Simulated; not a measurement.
# Mo2C: varying the input, part 2 of 2

The task: vary one input for Mo2C at random, run each variation, and where one fails, undo its changes one group at a time.

DFT PBE, scalar-relativistic, plane waves, PAW for the reference; the trials change it, as their inputs show. The steps go on from the part before.

These settings were drawn at random to show what each does; none of the numbers is a converged property of the crystal.

The input of step 2, to which the differences refer:

```yaml
crystal:
  lattice:
    - [3.0560497016, 0.0, 0.0]
    - [-1.5280248508, 2.6466166768, 0.0]
    - [0.0, 0.0, 4.63895685]
  atoms:
    - { symbol: Mo, position: [0.33333333, 0.66666667, 0.24976843] }
    - { symbol: Mo, position: [0.66666667, 0.33333333, 0.75023157] }
    - { symbol: C, position: [0.0, 0.0, 0.5] }
basis:
  ecutwfc: 420
kpoints:
  mp_grid: { grid: [9, 9, 6] }
hamiltonian:
  xc: pbe
scf:
  occupations: { method: gaussian, width: 0.1 }
output:
  forces: true
  stress: true
  eigenvalues: true
```

**9. Trial 5**

input.yaml

```yaml
crystal:
  lattice:
    - [3.0560497016, 0.0, 0.0]
    - [-1.5280248508, 2.6466166768, 0.0]
    - [0.0, 0.0, 4.63895685]
  atoms:
    - { symbol: Mo, position: [0.3333333333, 0.6666666667, 0.24976843] }
    - { symbol: Mo, position: [0.6666666667, 0.3333333333, 0.75023157] }
    - { symbol: C, position: [0.0, 0.0, 0.5] }
basis:
  ecutwfc: 420
kpoints:
  mp_grid: { grid: [9, 9, 6] }
hamiltonian:
  xc: pbe
scf:
  occupations: { method: fixed, width: 0.1 }
  max_iter: 52
output:
  forces: true
  stress: true
  eigenvalues: true
```

Command:

```bash
$ dft run input.yaml --threads 1 --pin off --max-ram 1331MiB --backend cpu --events-out ev --progress --plain --runs-dir out
```

Output, shortened:

```text
Warning: scf.occupations.width is set but nothing reads it: it is the width of a smearing, and this deck's scf.occupations.method fills the bands without one; leave width out of the next deck (a restart compares it), or set method to a smearing (fermi_dirac, gaussian, methfessel_paxton, cold)
Warning: RAYON_NUM_THREADS=1 ignored (pool sized by the plan → 1); use --threads N
[...]
Pseudopotentials: kind: paw
Pseudopotential: Mo, paw, valence charge 14, recommended cutoff 420 eV (normal), Mo.paw
Pseudopotential: C, paw, valence charge 4, recommended cutoff 420 eV (normal), C.paw
Functional definition: PBE
[...]
Crystal: 3 atoms, lattice volume = 37.521 Å³
Basis set: ecut = 420 eV, 735 PW (Γ), exchange–correlation on 48×48×64 points (8 copies of the dense FFT grid, shifted against one another)
Bands: 20, of which v1, the nominal top of the filled ones, is band 16 counted from 1 (15 counted from 0)
Symmetry: 12 space group operations
Space group: P-3m1 (ITA 164), of the structure as read, at distance tolerance 3.3e-5 Å
k-points: 62 of 486
[...]
SCF iter   1: F=—  HF=-10162.613030 eV  |F-HF|=—  |Δ(HF+E_count)|=         —  Δρ=5.29e-3  dr2=4.70e-3  ethr=1.77e-3  ⟨swp⟩=4.0  Hψ=5249  notcnv=0  defer=62
[...]
SCF iter   6: F=-10162.612754 eV  HF=-10162.612754 eV  |F-HF|=1.14e-8  |Δ(HF+E_count)|=   2.65e-7  Δρ=2.21e-5  dr2=8.12e-8  ethr=3.13e-10  ⟨swp⟩=5.0  Hψ=6234  notcnv=0
WARN: a fill by count may have filled part of one level: at k-index 58 the highest filled band, 21.347224 eV, and the lowest empty band, 21.347224 eV, stand 1.066e-14 eV apart, within the solve's uncertainty, 3.162e-4 eV. If they are one level, whatever splits it, however little, can move [...]
SCF converged after 6 iterations
Free energy (F): -10162.612754 eV
[...]
E sigma→0 (E₀):  -10162.612754 eV
Fermi energy:    21.347224 eV
[...]
--- Forces (eV/Å), atoms counted from 1 ---
  atom   1  Mo     0.00000000     0.00000000     0.22306416
  atom   2  Mo     0.00000000    -0.00000000    -0.22306416
  atom   3  C     -0.00000000    -0.00000000     0.00000000
[...]
--- Stress (GPa, compression-positive) ---
        6.823599      -0.000000      -0.000000
        0.000000       6.823599      -0.000000
        0.000000      -0.000000       2.678627
  P = ⅓ Tr σ = 5.4419 GPa (54.419 kbar)
--- Band table (eV; the first three rows and the last of 62) ---
  k-point 0: bands = ["-41.7448", "-41.5802", "-16.2874", "-15.5963", "-15.5963", "-15.4491", "-15.4491", "-15.2751", "6.8086", "12.6263", "14.8426", "14.8426", "17.3811", "18.5717", "18.5904", "18.5904", "18.7942", "18.7942", "20.3908", "20.3908"]
[...]
```

Run time: 1.3 s. Hardware: 1 thread of an x86-64 CPU, shared host; peak memory 0.38 GiB.

The run converges in 6 SCF iterations on 62 irreducible k-points: energy 197 meV per atom above the reference, pressure 5.44 GPa, largest force 0.223 eV/Å, no gap on the mesh. It warns that bands overlap at the filling.

**10. Trial 6**

input.yaml

```yaml
crystal:
  lattice:
    - [3.0560497016, 0.0, 0.0]
    - [-1.5280248508, 2.6466166768, 0.0]
    - [0.0, 0.0, 4.63895685]
  atoms:
    - { symbol: Mo, position: [0.3333333333, 0.6666666667, 0.24976843] }
    - { symbol: Mo, position: [0.6666666667, 0.3333333333, 0.75023157] }
    - { symbol: C, position: [0.0, 0.0, 0.5] }
basis:
  ecutwfc: 420
kpoints:
  mp_grid: { grid: [1, 9, 1], shift: [0.25, 0.25, 0.25] }
hamiltonian:
  xc: pbe
scf:
  occupations: { method: cold, width: "0.01 Ry" }
  n_extra_bands: 2
output:
  forces: false
  stress: true
  eigenvalues: true
```

Command:

```bash
$ dft run input.yaml --threads 1 --pin off --max-ram 1331MiB --backend cpu --events-out ev --progress --plain --runs-dir out
```

Output, shortened:

```text
Warning: crystal.symmetry: narrowed to the stabiliser of the k-point mesh — unitary ops 12 → 2; excluded 10 operations that carry the 1×9×1 mesh (shift [0.25, 0.25, 0.25]) neither onto itself nor onto its reverse (the run samples exactly the mesh kpoints.mp_grid names, as under [...]
Warning: RAYON_NUM_THREADS=1 ignored (pool sized by the plan → 1); use --threads N
scf.n_extra_bands = 2 over 16 filled bands (N_el = 32.0): the run solves 18 bands
[...]
Pseudopotentials: kind: paw
Pseudopotential: Mo, paw, valence charge 14, recommended cutoff 420 eV (normal), Mo.paw
Pseudopotential: C, paw, valence charge 4, recommended cutoff 420 eV (normal), C.paw
Functional definition: PBE
[...]
Crystal: 3 atoms, lattice volume = 37.521 Å³
Basis set: ecut = 420 eV, 735 PW (Γ)
Bands: 18, of which v1, the nominal top of the filled ones, is band 16 counted from 1 (15 counted from 0)
Symmetry: 2 space group operations
k-points: 9
[...]
SCF converged after 7 iterations
Stability not checked: this state was not tested for a lower state beside it, because cold or Methfessel-Paxton smearing, or corrected tetrahedra, fill the levels in a way that the test cannot read (fill_not_monotonic; see scf.lower_state_search)
Free energy (F): -10163.340190 eV
[...]
E sigma→0 (E₀):  -10163.340778 eV
Entropy (-TS):   0.001763 eV (0.588 meV/atom)
Fermi energy:    19.761108 eV
Step filling:    the computed levels leave a gap of 0.0791 eV = 0.6 smearing widths at the electron count; against every level under it full and every level over it empty, smearing changes F+E_penalty+E_count by +1.700 meV and its σ→0 estimate by +1.112 meV
[...]
--- Stress (GPa, compression-positive) ---
        2.114839      -5.036950      -6.917137
       -5.036946       1.436341      -7.969971
       -6.917128      -7.969974      -2.979972
  P = ⅓ Tr σ = 0.1904 GPa (1.904 kbar)
--- Band table (eV; the first three rows and the last of 9) ---
  k-point 0: bands = ["-41.6451", "-41.5613", "-16.1058", "-15.8354", "-15.7784", "-15.6093", "-15.4713", "-15.3656", "7.5528", "13.5335", "14.0816", "15.0902", "16.5422", "16.9215", "17.6664", "18.4461", "19.8882", "20.1855"]
[...]
```

Wall time 0.38 s (1 thread of an x86-64 CPU, shared host); peak memory 0.33 GiB.

The run converges in 7 SCF iterations on 9 irreducible k-points: energy 45.6 meV per atom below the reference, pressure 0.19 GPa, no gap on the mesh. It warns that the mesh lowers the symmetry.

**11. Summary of the trials**

This closing draws on all 2 parts.

| trial | keys drawn | first outcome | set back | last run, energy against the reference (per atom) | its CPU time |
| --- | --- | --- | --- | --- | --- |
| 1 | the Hubbard term, the charge, the dispersion correction, the SCF limits, the k-points, the mixing, the potentials | refused | the potentials, the SCF limits | n/a | 1 s |
| 2 | the charge, the occupations, the potentials, the symmetry keys, the functional | converged | none | n/a | 4.1 s |
| 3 | the grid and accuracy keys | converged | none | 0.00 meV | 1.3 s |
| 4 | the structure, the SCF limits, the k-points, the mixing, the occupations, the task, the grid and accuracy keys | converged | none | -49.6 meV | 0.36 s |
| 5 | the occupations | converged | none | 197 meV | 1.3 s |
| 6 | the band count, the k-points, the occupations, the outputs asked | converged | none | -45.6 meV | 0.37 s |

Of the 6 drawn inputs in this table 5 converged at once. Energies (at zero smearing) are compared only where functional, U, dispersion, potentials, charge, fields and number of atoms are the reference's. These settings were drawn at random to show what each does; none of the numbers is a converged property of the crystal.
